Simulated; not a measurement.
# GaH2 (doublet): one geometry, many settings at distance Ga1–H2 = 5.308 Å

Aim: run GaH2 (doublet) at one geometry under a spread of methods and options, and see what each costs and gives.

Computed with an electronic-structure code, Gaussian basis. Level: the settings change from run to run.

17 further runs of the same task are left out: 5 for a known fault of the program, 10 that didn't finish, 2 set aside as unsound or not needed.

### Step 1. What is computed

The geometry derives from a PBE0/def2-TZVP stationary point (not a proven minimum). One bond is set to the value named and the two fragments are kept rigid. No spin-orbit coupling is included. The filled d shell of Ga may be among the frozen orbitals whatever the setting's name suggests; the logs give the count.

3 atoms, charge 0, spin multiplicity 2.

Atoms are counted from 1 here; the program's logs count them from 0.

Bond lengths: Ga1–H3 1.593 Å.

Geometry (Å):

```
Ga    0.00000   -0.04814    0.04530
H     0.00000    2.58718   -4.56229
H     0.00000    0.74293    1.42842
```

### Step 2. MP2 on ROHF/def2-mTZVP

File in.yaml:

```yaml
crystal:
  periodic: [false, false, false]
  atoms:
    - {symbol: Ga, position_ang: [0.000000, -0.048141, 0.045304]}
    - {symbol: H, position_ang: [0.000000, 2.587183, -4.562290]}
    - {symbol: H, position_ang: [0.000000, 0.742933, 1.428416]}
basis:
  gaussian: {orbitals: def2-mTZVP}
magnetization: {spin_polarized: false, initial_magnetization: 1}
correlation: {method: mp2, electrons: all}
output: {forces: true}
```

Started as:

```
dft run in.yaml --threads 1 --pin off --events-out ev --progress --plain --max-ram 2393MiB
```

Log:

```text
Functional definition: HF
  name "HF"
  cite "Fock, Z. Phys. 61, 126 (1930) doi:10.1007/BF01340294"
  parent pbe
  exchange = exact_x
  correlation = 0
403 factors; integrals over basis functions are off by at most 5.7e-4 eV
mean field evaluation 1: about -52356.0250 eV, gradient 1.2e1 eV
mean field evaluation 2: about -52356.0253 eV, gradient 1.2e1 eV
mean field evaluation 4: about -52362.0957 eV, gradient 7.2e0 eV
mean field evaluation 8: about -52362.7169 eV, gradient 1.6e0 eV
mean field evaluation 16: about -52362.7361 eV, gradient 7.4e-1 eV
mean field -52362.74066504 eV, -1924.2952267000 hartree, gradient 1.1e-6 eV, S^2 0.750000; 1 other end points of the search recorded, 0 dependent functions left out
mean field evaluation 32: about -52362.7388 eV, gradient 1.1e-1 eV
mean field evaluation 64: about -52361.3428 eV, gradient 1.1e0 eV
reference -52362.74066504 eV, -1924.2952267000 hartree; 17, 16 occupied and 25, 26 virtual orbitals, 403 factors
second order -8.47149204 eV of doubles, -0.00000889 eV of singles
the calculation of the forces begins
Total energy: -52371.21216598 eV, -1924.6065486171 hartree
Atom 0 at     0.000000    -0.048141     0.045304 Å, force     0.000000    -0.441561    -0.771622 eV/Å
Atom 1 at     0.000000     2.587183    -4.562290 Å, force    -0.000000     0.000051     0.000007 eV/Å
Atom 2 at     0.000000     0.742933     1.428416 Å, force    -0.000000     0.441510     0.771615 eV/Å
Dipole moment:     0.000000     0.016601     0.029245 e Å
```

It took 0.93 s on 1 thread of AMD EPYC 9R45, shared host.

### Step 3. HF/def2-mTZVP

Changes to in.yaml since step 2:

```diff
@@ -8,4 +8,4 @@
   gaussian: {orbitals: def2-mTZVP}
-magnetization: {spin_polarized: false, initial_magnetization: 1}
-correlation: {method: mp2, electrons: all}
-output: {forces: true}
+magnetization: {spin_polarized: true, initial_magnetization: 1}
+hamiltonian: {xc: hf}
+output: {orbitals: {seedname: orbitals}}
```

Same command.

Log:

```text
Functional definition: HF
  name "HF"
  cite "Fock, Z. Phys. 61, 126 (1930) doi:10.1007/BF01340294"
  parent pbe
  exchange = exact_x
  correlation = 0
403 factors; integrals over basis functions are off by at most 5.7e-4 eV
mean field evaluation 1: about -52356.1682 eV, gradient 9.6e0 eV
mean field evaluation 2: about -52356.1685 eV, gradient 9.6e0 eV
mean field evaluation 4: about -52357.3356 eV, gradient 7.4e0 eV
mean field evaluation 8: about -52362.6167 eV, gradient 2.7e0 eV
mean field evaluation 16: about -52362.7404 eV, gradient 2.5e-2 eV
mean field evaluation 32: about -52362.7303 eV, gradient 1.7e-1 eV
mean field evaluation 64: about -52359.6014 eV, gradient 7.0e0 eV
mean field evaluation 96: about -52361.3466 eV, gradient 5.5e-1 eV
mean field evaluation 128: about -52359.2049 eV, gradient 6.3e0 eV
mean field -52362.74067957 eV, -1924.2952272338 hartree, gradient 5.3e-6 eV, S^2 0.750095; 1 other end points of the search recorded, 0 dependent functions left out
reference -52362.74067957 eV, -1924.2952272338 hartree; 17, 16 occupied and 25, 26 virtual orbitals, 403 factors
Total energy: -52362.74067957 eV, -1924.2952272338 hartree
```

It took 0.57 s on 1 thread of AMD EPYC 9R45, shared host.

From the report: ⟨S²⟩ of the determinant 0.750 (pure doublet: 0.75).

### Step 4. CCSDTQ on ROHF/STO-3G

File in.yaml:

```yaml
crystal:
  periodic: [false, false, false]
  atoms:
    - {symbol: Ga, position_ang: [0.000000, -0.048141, 0.045304]}
    - {symbol: H, position_ang: [0.000000, 2.587183, -4.562290]}
    - {symbol: H, position_ang: [0.000000, 0.742933, 1.428416]}
basis:
  gaussian: {orbitals: STO-3G}
magnetization: {spin_polarized: false, initial_magnetization: 1}
correlation: {method: ccsdtq, electrons: outside_noble_gas, diis_vectors: 2}
```

Same command.

Log (excerpt; [...] marks lines left out):

```text
Functional definition: HF
  name "HF"
  cite "Fock, Z. Phys. 61, 126 (1930) doi:10.1007/BF01340294"
  parent pbe
[...]
217 factors; integrals over basis functions are off by at most 3.7e-8 eV
[...]
mean field -51751.44146109 eV, -1901.8303953081 hartree, gradient 2.3e-10 eV, S^2 0.750000; 15 other end points of the search recorded, 0 dependent functions left out
[...]
determinant -51751.44146109 eV, -1901.8303953081 hartree, with singles and doubles -51752.46057714 eV, -1901.8678471324 hartree
determinant -51751.44145986 eV, -1901.8303952628 hartree, with singles and doubles -51752.46057558 eV, -1901.8678470749 hartree
determinant -51751.37404901 eV, -1901.8279179600 hartree, with singles and doubles -51752.40500524 eV, -1901.8658049027 hartree
determinant -51751.37404774 eV, -1901.8279179132 hartree, with singles and doubles -51752.40500465 eV, -1901.8658048809 hartree
[...]
determinant -51751.27938501 eV, -1901.8244391222 hartree, with singles and doubles -51752.30582488 eV, -1901.8621600914 hartree
determinant -51751.24026828 eV, -1901.8230016089 hartree, with singles and doubles -51752.28889616 eV, -1901.8615379727 hartree
determinant -51750.87023741 eV, -1901.8094032252 hartree, with singles and doubles -51751.95129328 eV, -1901.8491312954 hartree
[...]
unrestricted determinant -51755.67575810 eV, -1901.9860028533 hartree, S^2 1.7554
14 core orbitals not correlated, not the lowest: weight in the atoms' cores, before any rotation towards them, 0.519 or more for the frozen orbitals, at most 0.281 for the correlated occupied ones
reference -51751.44146109 eV, -1901.8303953081 hartree; 3, 2 occupied and 3, 4 virtual orbitals, 217 factors
second order -0.60982209 eV of doubles, -0.00000000 eV of singles
cycle   1  -0.84315238 eV  change   -2.3e-1 eV  update   5.8e-2
[...]
cycle  14  -1.02225801 eV  change    2.1e-7 eV  update   1.8e-7
WARN: the method's energy lies above the unrestricted determinant's, so it is not that of the lowest state
Total energy: -51752.46371910 eV, -1901.8679625971 hartree
```

It took 3.4 s on 1 thread of AMD EPYC 9R45, shared host.

From the report: correlation -1.0223 eV; T1 0.009; largest double amplitude 0.11. The report marks this result as in doubt.

### Step 5. CCSDT(Q) on UHF/aug-cc-pVDZ

File in.yaml:

```yaml
crystal:
  periodic: [false, false, false]
  atoms:
    - {symbol: Ga, position_ang: [0.000000, -0.048141, 0.045304]}
    - {symbol: H, position_ang: [0.000000, 2.587183, -4.562290]}
    - {symbol: H, position_ang: [0.000000, 0.742933, 1.428416]}
basis:
  gaussian: {orbitals: aug-cc-pVDZ}
magnetization: {spin_polarized: true, initial_magnetization: 1}
correlation: {method: ccsdt_q, electrons: outside_noble_gas}
accuracy: high
```

Launched as before.

Log (excerpt; [...] marks lines left out):

```text
Functional definition: HF
  name "HF"
  cite "Fock, Z. Phys. 61, 126 (1930) doi:10.1007/BF01340294"
  parent pbe
[...]
983 factors; integrals over basis functions are off by at most 4.1e-9 eV
[...]
mean field -52361.92508347 eV, -1924.2652546301 hartree, gradient 5.6e-8 eV, S^2 0.750470; 18 other end points of the search recorded, 0 dependent functions left out
determinant -52361.92508347 eV, -1924.2652546301 hartree, with singles and doubles -52363.91197229 eV, -1924.3382714472 hartree
determinant -52360.55721646 eV, -1924.2149864444 hartree, with singles and doubles -52361.93376586 eV, -1924.2655737018 hartree
determinant -52360.55645158 eV, -1924.2149583356 hartree, with singles and doubles -52361.93214582 eV, -1924.2655141665 hartree
determinant -52359.90601442 eV, -1924.1910552110 hartree, with singles and doubles -52361.55261447 eV, -1924.2515666465 hartree
determinant -52359.90529117 eV, -1924.1910286321 hartree, with singles and doubles -52361.54821048 eV, -1924.2514048032 hartree
determinant -52359.90500087 eV, -1924.1910179635 hartree, with singles and doubles -52361.55074569 eV, -1924.2514979701 hartree
determinant -52359.90310962 eV, -1924.1909484613 hartree, with singles and doubles -52361.54622708 eV, -1924.2513319145 hartree
14 core orbitals not correlated: weight in the atoms' cores, before any rotation towards them, 0.999 or more for the frozen orbitals, at most 0.001 for the correlated occupied ones
reference -52361.92508347 eV, -1924.2652546301 hartree; 3, 2 occupied and 37, 38 virtual orbitals, 983 factors
second order -1.41587844 eV of doubles, -0.00000000 eV of singles
cycle   1  -1.78111040 eV  change   -3.7e-1 eV  update   6.3e-2
[...]
cycle  39  -2.00769648 eV  change   1.4e-11 eV  update  5.0e-10
perturbative correction -0.00085777 eV, -0.0000315225 hartree
Total energy: -52363.93363772 eV, -1924.3390676372 hartree
```

Run time: 15 s. Hardware: 1 thread of AMD EPYC 9R45, shared host.

From the report: ⟨S²⟩ of the determinant 0.750 (pure doublet: 0.75); correlation -2.0086 eV; T1 0.011; largest double amplitude 0.04.

### Step 6. CCSDT on ROHF/aug-cc-pVDZ

Changes to in.yaml since step 5:

```diff
@@ -8,4 +8,4 @@
   gaussian: {orbitals: aug-cc-pVDZ}
-magnetization: {spin_polarized: true, initial_magnetization: 1}
-correlation: {method: ccsdt_q, electrons: outside_noble_gas}
-accuracy: high
+magnetization: {spin_polarized: false, initial_magnetization: 1}
+correlation: {method: ccsdt, electrons: outside_noble_gas}
+output: {forces: true}
```

Same command.

Log (excerpt; [...] marks lines left out):

```text
Functional definition: HF
  name "HF"
  cite "Fock, Z. Phys. 61, 126 (1930) doi:10.1007/BF01340294"
  parent pbe
[...]
939 factors; integrals over basis functions are off by at most 2.6e-7 eV
[...]
mean field -52361.92505746 eV, -1924.2652536741 hartree, gradient 1.2e-6 eV, S^2 0.750000; 4 other end points of the search recorded, 0 dependent functions left out
[...]
determinant -52361.92505746 eV, -1924.2652536741 hartree, with singles and doubles -52363.90988654 eV, -1924.3381947976 hartree
determinant -52355.03406540 eV, -1924.0120143866 hartree, with singles and doubles -52357.28700689 eV, -1924.0948084594 hartree
14 core orbitals not correlated: weight in the atoms' cores, before any rotation towards them, 0.999 or more for the frozen orbitals, at most 0.001 for the correlated occupied ones
reference -52361.92505746 eV, -1924.2652536741 hartree; 3, 2 occupied and 37, 38 virtual orbitals, 939 factors
second order -1.41617289 eV of doubles, -0.00001397 eV of singles
cycle   1  -1.78146789 eV  change   -3.7e-1 eV  update   6.3e-2
[...]
cycle  18  -2.00772868 eV  change   -3.0e-7 eV  update   4.6e-7
[...]
Total energy: -52363.93278614 eV, -1924.3390363420 hartree
Atom 0 at     0.000000    -0.048141     0.045304 Å, force    -0.000000    -0.561550    -0.985638 eV/Å
Atom 1 at     0.000000     2.587183    -4.562290 Å, force     0.000000    -0.000980     0.001544 eV/Å
Atom 2 at     0.000000     0.742933     1.428416 Å, force     0.000000     0.562531     0.984095 eV/Å
Dipole moment:     0.000000     0.001657     0.004582 e Å
```

Wall time 20 s (1 thread of AMD EPYC 9R45, shared host); peak memory 0.4 GiB.

From the report: correlation -2.0077 eV; T1 0.010; largest double amplitude 0.04.

[end of part 1 of 2]
